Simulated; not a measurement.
# GaH2 (doublet): one geometry, many settings at distance Ga1–H2 = 5.308 Å, part 2 of 2

Gaussian basis; the settings change from run to run.

### Step 7. MRCISD+Q(relaxed)(3,8)/6-31G*

File in.yaml:

```yaml
crystal:
  periodic: [false, false, false]
  atoms:
    - {symbol: Ga, position_ang: [0.000000, -0.048141, 0.045304]}
    - {symbol: H, position_ang: [0.000000, 2.587183, -4.562290]}
    - {symbol: H, position_ang: [0.000000, 0.742933, 1.428416]}
basis:
  gaussian: {orbitals: "6-31G*"}
magnetization: {spin_polarized: false, initial_magnetization: 1}
correlation: {method: fic_mrcisd_q_relaxed, electrons: outside_noble_gas, active_space: {window: {electrons: 3, orbitals: 8}, states: [{multiplicity: 2, weights: [0.5, 1]}]}}
scf: {lower_state_search: off}
```

Started as:

```
dft run in.yaml --threads 1 --pin off --events-out ev --progress --plain --max-ram 2393MiB
```

Log:

```text
Functional definition: HF
  name "HF"
  cite "Fock, Z. Phys. 61, 126 (1930) doi:10.1007/BF01340294"
  parent pbe
  exchange = exact_x
  correlation = 0
these checks for a lower state are left out or cut short: stability, starts, cluster_reference, orbital_swaps, neighbouring_geometries, increment
595 factors; integrals over basis functions are off by at most 1.6e-7 eV
mean field evaluation 1: about -52353.3153 eV, gradient 8.2e0 eV
mean field evaluation 2: about -52353.3234 eV, gradient 8.3e0 eV
mean field evaluation 4: about -52355.0289 eV, gradient 2.0e0 eV
mean field evaluation 8: about -52355.0815 eV, gradient 7.1e-1 eV
mean field -52355.08515103 eV, -1924.0138917490 hartree, gradient 2.2e-6 eV, S^2 0.750000; 0 other end points of the search recorded, 0 dependent functions left out
reference -52355.08515103 eV, -1924.0138917490 hartree; 17, 16 occupied and 22, 23 virtual orbitals, 595 factors
state -52355.83563860 eV, -1924.0414716584 hartree
state -52353.71790332 eV, -1923.9636463226 hartree
contracted CI cycle   1: correlation -0.00000000 eV, -0.0000000000 hartree, residual 6.06e0 eV
contracted CI cycle   2: correlation -0.84193472 eV, -0.0309405304 hartree, residual 1.41e0 eV
contracted CI cycle   3: correlation -0.89673537 eV, -0.0329544170 hartree, residual 5.45e-1 eV
contracted CI cycle   4: correlation -0.90492645 eV, -0.0332554335 hartree, residual 2.30e-1 eV
contracted CI cycle   5: correlation -0.90645976 eV, -0.0333117816 hartree, residual 1.06e-1 eV
contracted CI cycle   6: correlation -0.90681249 eV, -0.0333247443 hartree, residual 4.52e-2 eV
contracted CI cycle   7: correlation -0.90687653 eV, -0.0333270978 hartree, residual 1.80e-2 eV
contracted CI cycle   8: correlation -0.90688605 eV, -0.0333274475 hartree, residual 7.30e-3 eV
contracted CI cycle   9: correlation -0.90688752 eV, -0.0333275017 hartree, residual 2.61e-3 eV
contracted CI cycle  10: correlation -0.90688772 eV, -0.0333275090 hartree, residual 9.41e-4 eV
state -52355.83563860 eV, -1924.0414716584 hartree; corrected -52356.76989004 eV, -1924.0758047659 hartree
contracted CI cycle   1: correlation 0.00000000 eV, 0.0000000000 hartree, residual 6.10e0 eV
contracted CI cycle   2: correlation -0.99871459 eV, -0.0367020841 hartree, residual 1.64e0 eV
contracted CI cycle   3: correlation -1.10737554 eV, -0.0406953006 hartree, residual 7.36e-1 eV
contracted CI cycle   4: correlation -1.12534900 eV, -0.0413558128 hartree, residual 2.65e-1 eV
contracted CI cycle   5: correlation -1.12859018 eV, -0.0414749240 hartree, residual 2.68e0 eV
contracted CI cycle   6: correlation -1.12527847 eV, -0.0413532211 hartree, residual 2.81e-1 eV
contracted CI cycle   7: correlation -1.12777977 eV, -0.0414451421 hartree, residual 5.94e-1 eV
contracted CI cycle   8: correlation -1.12256054 eV, -0.0412533388 hartree, residual 4.61e-1 eV
contracted CI cycle   9: correlation -1.12260843 eV, -0.0412550990 hartree, residual 5.02e-1 eV
contracted CI cycle  10: correlation -1.11904675 eV, -0.0411242097 hartree, residual 5.57e-1 eV
contracted CI cycle  11: correlation -1.12193094 eV, -0.0412302017 hartree, residual 4.12e-1 eV
contracted CI cycle  12: correlation -1.12021123 eV, -0.0411670036 hartree, residual 5.37e-1 eV
contracted CI cycle  13: correlation -1.12021946 eV, -0.0411673059 hartree, residual 5.20e-1 eV
contracted CI cycle  14: correlation -1.11196608 eV, -0.0408639997 hartree, residual 1.08e0 eV
contracted CI cycle  15: correlation -1.11844366 eV, -0.0411020465 hartree, residual 4.63e-1 eV
contracted CI cycle  16: correlation -1.11627606 eV, -0.0410223887 hartree, residual 8.54e-1 eV
contracted CI cycle  17: correlation -1.11724688 eV, -0.0410580656 hartree, residual 5.39e-1 eV
contracted CI cycle  18: correlation -1.08442964 eV, -0.0398520541 hartree, residual 3.88e0 eV
contracted CI cycle  19: correlation -1.11562879 eV, -0.0409986018 hartree, residual 5.18e-1 eV
contracted CI cycle  20: correlation -1.12621724 eV, -0.0413877202 hartree, residual 9.62e-1 eV
contracted CI cycle  21: correlation -1.10499899 eV, -0.0406079637 hartree, residual 1.10e0 eV
contracted CI cycle  22: correlation -1.12613244 eV, -0.0413846038 hartree, residual 2.74e-1 eV
contracted CI cycle  23: correlation -1.12747513 eV, -0.0414339467 hartree, residual 1.36e-1 eV
contracted CI cycle  24: correlation -1.12641096 eV, -0.0413948391 hartree, residual 2.52e-1 eV
contracted CI cycle  25: correlation -1.12739627 eV, -0.0414310488 hartree, residual 1.22e-1 eV
contracted CI cycle  26: correlation -1.12735411 eV, -0.0414294994 hartree, residual 1.27e-1 eV
contracted CI cycle  27: correlation -1.12738980 eV, -0.0414308112 hartree, residual 1.49e-1 eV
contracted CI cycle  28: correlation -1.12854400 eV, -0.0414732272 hartree, residual 1.53e-1 eV
contracted CI cycle  29: correlation -1.12859051 eV, -0.0414749363 hartree, residual 1.12e-1 eV
contracted CI cycle  30: correlation -1.12822439 eV, -0.0414614816 hartree, residual 7.27e-2 eV
contracted CI cycle  31: correlation -1.12826966 eV, -0.0414631451 hartree, residual 4.81e-2 eV
contracted CI cycle  32: correlation -1.12826509 eV, -0.0414629773 hartree, residual 5.21e-2 eV
contracted CI cycle  33: correlation -1.12832445 eV, -0.0414651587 hartree, residual 4.16e-2 eV
contracted CI cycle  34: correlation -1.12826866 eV, -0.0414631083 hartree, residual 6.46e-2 eV
contracted CI cycle  35: correlation -1.12831493 eV, -0.0414648089 hartree, residual 6.31e-2 eV
contracted CI cycle  36: correlation -1.12837576 eV, -0.0414670444 hartree, residual 1.58e-2 eV
contracted CI cycle  37: correlation -1.12838132 eV, -0.0414672487 hartree, residual 4.10e-2 eV
contracted CI cycle  38: correlation -1.12836801 eV, -0.0414667596 hartree, residual 1.32e-2 eV
contracted CI cycle  39: correlation -1.12837057 eV, -0.0414668537 hartree, residual 1.49e-2 eV
contracted CI cycle  40: correlation -1.12836899 eV, -0.0414667955 hartree, residual 1.20e-2 eV
contracted CI cycle  41: correlation -1.12837387 eV, -0.0414669749 hartree, residual 1.08e-2 eV
contracted CI cycle  42: correlation -1.12837893 eV, -0.0414671607 hartree, residual 8.38e-3 eV
contracted CI cycle  43: correlation -1.12837368 eV, -0.0414669679 hartree, residual 1.22e-2 eV
contracted CI cycle  44: correlation -1.12837547 eV, -0.0414670338 hartree, residual 3.57e-3 eV
contracted CI cycle  45: correlation -1.12837516 eV, -0.0414670222 hartree, residual 8.03e-3 eV
contracted CI cycle  46: correlation -1.12837549 eV, -0.0414670343 hartree, residual 3.45e-3 eV
contracted CI cycle  47: correlation -1.12837642 eV, -0.0414670686 hartree, residual 1.12e-2 eV
contracted CI cycle  48: correlation -1.12837281 eV, -0.0414669358 hartree, residual 2.11e-2 eV
contracted CI cycle  49: correlation -1.12837600 eV, -0.0414670530 hartree, residual 2.55e-3 eV
contracted CI cycle  50: correlation -1.12837606 eV, -0.0414670554 hartree, residual 1.33e-3 eV
contracted CI cycle  51: correlation -1.12837599 eV, -0.0414670530 hartree, residual 2.08e-3 eV
contracted CI cycle  52: correlation -1.12837606 eV, -0.0414670553 hartree, residual 1.04e-3 eV
state -52353.71790332 eV, -1923.9636463226 hartree; corrected -52354.91887061 eV, -1924.0077810563 hartree
Total energy: -52355.53587709 eV, -1924.0304556262 hartree
Checks for a lower state left out: stability, starts, cluster_reference, orbital_swaps, neighbouring_geometries, increment
```

It took 5.5 s on 1 thread of AMD EPYC 9R45, shared host.

From the report: 120 determinants; active occupations (of the averaged states) 1.30, 1.00, 0.67, 0.01, 0.01, 0.00, 0.00, 0.00.

### Step 8. BCCD on ROHF/def2-SVP

File in.yaml:

```yaml
crystal:
  periodic: [false, false, false]
  atoms:
    - {symbol: Ga, position_ang: [0.000000, -0.048141, 0.045304]}
    - {symbol: H, position_ang: [0.000000, 2.587183, -4.562290]}
    - {symbol: H, position_ang: [0.000000, 0.742933, 1.428416]}
basis:
  gaussian: {orbitals: def2-SVP}
magnetization: {spin_polarized: false, initial_magnetization: 1}
correlation: {method: bccd, electrons: valence}
```

Launched as before.

Log (excerpt; [...] marks lines left out):

```text
Functional definition: HF
  name "HF"
  cite "Fock, Z. Phys. 61, 126 (1930) doi:10.1007/BF01340294"
  parent pbe
[...]
425 factors; integrals over basis functions are off by at most 8.3e-4 eV
[...]
mean field -52356.00534342 eV, -1924.0477081957 hartree, gradient 7.1e-7 eV, S^2 0.750000; 0 other end points of the search recorded, 0 dependent functions left out
[...]
9 core orbitals not correlated: weight in the atoms' cores, before any rotation towards them, 1.000 or more for the frozen orbitals, at most 0.000 for the correlated occupied ones
reference -52356.00534342 eV, -1924.0477081957 hartree; 8, 7 occupied and 25, 26 virtual orbitals, 425 factors
second order -5.33443630 eV of doubles, -0.00000874 eV of singles
cycle   1  -5.08826190 eV  change    2.5e-1 eV  update   8.1e-2
[...]
cycle   9  -5.45863346 eV  change   -3.9e-6 eV  update   1.2e-5
Total energy: -52361.46397688 eV, -1924.2483092754 hartree
```

Wall time 1.4 s (1 thread of AMD EPYC 9R45, shared host).

From the report: correlation -5.4586 eV; largest double amplitude 0.08.

### Step 9. NEVPT2(3,8)/aug-cc-pVDZ

Changes to in.yaml since step 8:

```diff
@@ -7,4 +7,6 @@
 basis:
-  gaussian: {orbitals: def2-SVP}
+  gaussian: {orbitals: aug-cc-pVDZ}
 magnetization: {spin_polarized: false, initial_magnetization: 1}
-correlation: {method: bccd, electrons: valence}
+correlation: {method: sc_nevpt2, electrons: outside_noble_gas, active_space: {window: {electrons: 3, orbitals: 8}, states: [{multiplicity: 2, weights: [1, 1]}, {multiplicity: 4, weights: [1]}]}}
+accuracy: high
+output: {forces: true}
```

Same command.

Log (excerpt; [...] marks lines left out):

```text
Functional definition: HF
  name "HF"
  cite "Fock, Z. Phys. 61, 126 (1930) doi:10.1007/BF01340294"
  parent pbe
[...]
983 factors; integrals over basis functions are off by at most 4.1e-9 eV
[...]
mean field -52361.92505752 eV, -1924.2652536763 hartree, gradient 2.3e-8 eV, S^2 0.750000; 4 other end points of the search recorded, 0 dependent functions left out
reference -52361.92505752 eV, -1924.2652536763 hartree; 17, 16 occupied and 37, 38 virtual orbitals, 983 factors
state -52362.68729114 eV, -1924.2932652451 hartree
state -52360.55872876 eV, -1924.2150420203 hartree
state -52362.68729114 eV, -1924.2932652451 hartree; corrected -52363.63690335 eV, -1924.3281628503 hartree
state -52360.55872876 eV, -1924.2150420203 hartree; corrected -52361.53290290 eV, -1924.2508422598 hartree
state -52360.55853069 eV, -1924.2150347414 hartree
state -52360.55853069 eV, -1924.2150347414 hartree; corrected -52361.53268672 eV, -1924.2508343153 hartree
[...]
Total energy: -52362.23416432 eV, -1924.2766131418 hartree
Atom 0 at     0.000000    -0.048141     0.045304 Å, force     0.000000    -0.144397    -0.253966 eV/Å
Atom 1 at     0.000000     2.587183    -4.562290 Å, force    -0.000000    -0.000513     0.001022 eV/Å
Atom 2 at     0.000000     0.742933     1.428416 Å, force    -0.000000     0.144910     0.252944 eV/Å
Dipole moment:    -0.000000    -0.031170    -0.057855 e Å
```

It took 23 s on 1 thread of AMD EPYC 9R45, shared host.

From the report: 110 determinants; active occupations (of the averaged states) 1.29, 1.00, 0.68, 0.01, 0.01, 0.00, 0.00, 0.00.

### Step 10. CCSDT(Q)/B on UHF/aug-cc-pVDZ

File in.yaml:

```yaml
crystal:
  periodic: [false, false, false]
  atoms:
    - {symbol: Ga, position_ang: [0.000000, -0.048141, 0.045304]}
    - {symbol: H, position_ang: [0.000000, 2.587183, -4.562290]}
    - {symbol: H, position_ang: [0.000000, 0.742933, 1.428416]}
basis:
  gaussian: {orbitals: aug-cc-pVDZ}
magnetization: {spin_polarized: true, initial_magnetization: 1}
correlation: {method: ccsdt_q_b, electrons: outside_noble_gas}
accuracy: high
scf: {lower_state_search: full}
```

Launched as before.

Log (excerpt; [...] marks lines left out):

```text
Functional definition: HF
  name "HF"
  cite "Fock, Z. Phys. 61, 126 (1930) doi:10.1007/BF01340294"
  parent pbe
[...]
983 factors; integrals over basis functions are off by at most 4.1e-9 eV
[...]
mean field -52361.92508347 eV, -1924.2652546301 hartree, gradient 5.6e-8 eV, S^2 0.750470; 20 other end points of the search recorded, 0 dependent functions left out
determinant -52361.92508347 eV, -1924.2652546301 hartree, with singles and doubles -52363.91197229 eV, -1924.3382714472 hartree
determinant -52360.55721646 eV, -1924.2149864444 hartree, with singles and doubles -52361.93376586 eV, -1924.2655737018 hartree
determinant -52360.55645158 eV, -1924.2149583356 hartree, with singles and doubles -52361.93214582 eV, -1924.2655141665 hartree
determinant -52359.90601442 eV, -1924.1910552110 hartree, with singles and doubles -52361.55261447 eV, -1924.2515666465 hartree
determinant -52359.90529117 eV, -1924.1910286321 hartree, with singles and doubles -52361.54821048 eV, -1924.2514048032 hartree
determinant -52359.90500087 eV, -1924.1910179635 hartree, with singles and doubles -52361.55074569 eV, -1924.2514979701 hartree
determinant -52359.90310962 eV, -1924.1909484613 hartree, with singles and doubles -52361.54622708 eV, -1924.2513319145 hartree
14 core orbitals not correlated: weight in the atoms' cores, before any rotation towards them, 0.999 or more for the frozen orbitals, at most 0.001 for the correlated occupied ones
reference -52361.92508347 eV, -1924.2652546301 hartree; 3, 2 occupied and 37, 38 virtual orbitals, 983 factors
second order -1.41587844 eV of doubles, -0.00000000 eV of singles
cycle   1  -1.78111040 eV  change   -3.7e-1 eV  update   6.3e-2
[...]
cycle  39  -2.00769648 eV  change   1.4e-11 eV  update  5.0e-10
perturbative correction -0.00085292 eV, -0.0000313444 hartree
Total energy: -52363.93363287 eV, -1924.3390674591 hartree
```

Wall time 16 s (1 thread of AMD EPYC 9R45, shared host).

From the report: ⟨S²⟩ of the determinant 0.750 (pure doublet: 0.75); correlation -2.0085 eV; T1 0.011; largest double amplitude 0.04.

### Step 11. All runs side by side

Where basis and cores are those of an earlier FCI/aug-cc-pVDZ run (-52363.9339 eV), and the state is the same kind, the miss against it is given. † marks a result that the program doubts.

```csv
level,correlated,functions,energy (eV),from FCI (meV),time
MP2 on ROHF/def2-mTZVP,all,42,-52371.2122,,0.93 s
HF/def2-mTZVP,,42,-52362.7407,,0.57 s
CCSDTQ on ROHF/STO-3G †,outside noble gas,20,-51752.4637,,3.4 s
CCSDT(Q) on UHF/aug-cc-pVDZ,outside noble gas,54,-52363.9336,0.3,15 s
CCSDT on ROHF/aug-cc-pVDZ,outside noble gas,54,-52363.9328,1.1,20 s
"MRCISD+Q(relaxed)(3,8)/6-31G* (mean of several states)",outside noble gas,39,-52355.5359,,5.5 s
BCCD on ROHF/def2-SVP,valence,42,-52361.4640,,1.4 s
"NEVPT2(3,8)/aug-cc-pVDZ (mean of several states)",outside noble gas,54,-52362.2342,,23 s
CCSDT(Q)/B on UHF/aug-cc-pVDZ,outside noble gas,54,-52363.9336,0.3,16 s
```

### Step 12. Outcome

This closing draws on all 2 parts.

| quantity | value |
| --- | --- |
| runs | 9 |
| quickest | HF/def2-mTZVP, 0.57 s |
| slowest | NEVPT2(3,8)/aug-cc-pVDZ (mean of several states), 23 s |

In words: Total energies in different bases, with other cores or another treatment of relativity can't be set against each other. NEVPT2(3,8)/aug-cc-pVDZ (mean of several states) took 40 times as long as HF/def2-mTZVP; the jobs differ in more than the method. Among the correlated runs with a miss given, it spans +0 to +1 meV.
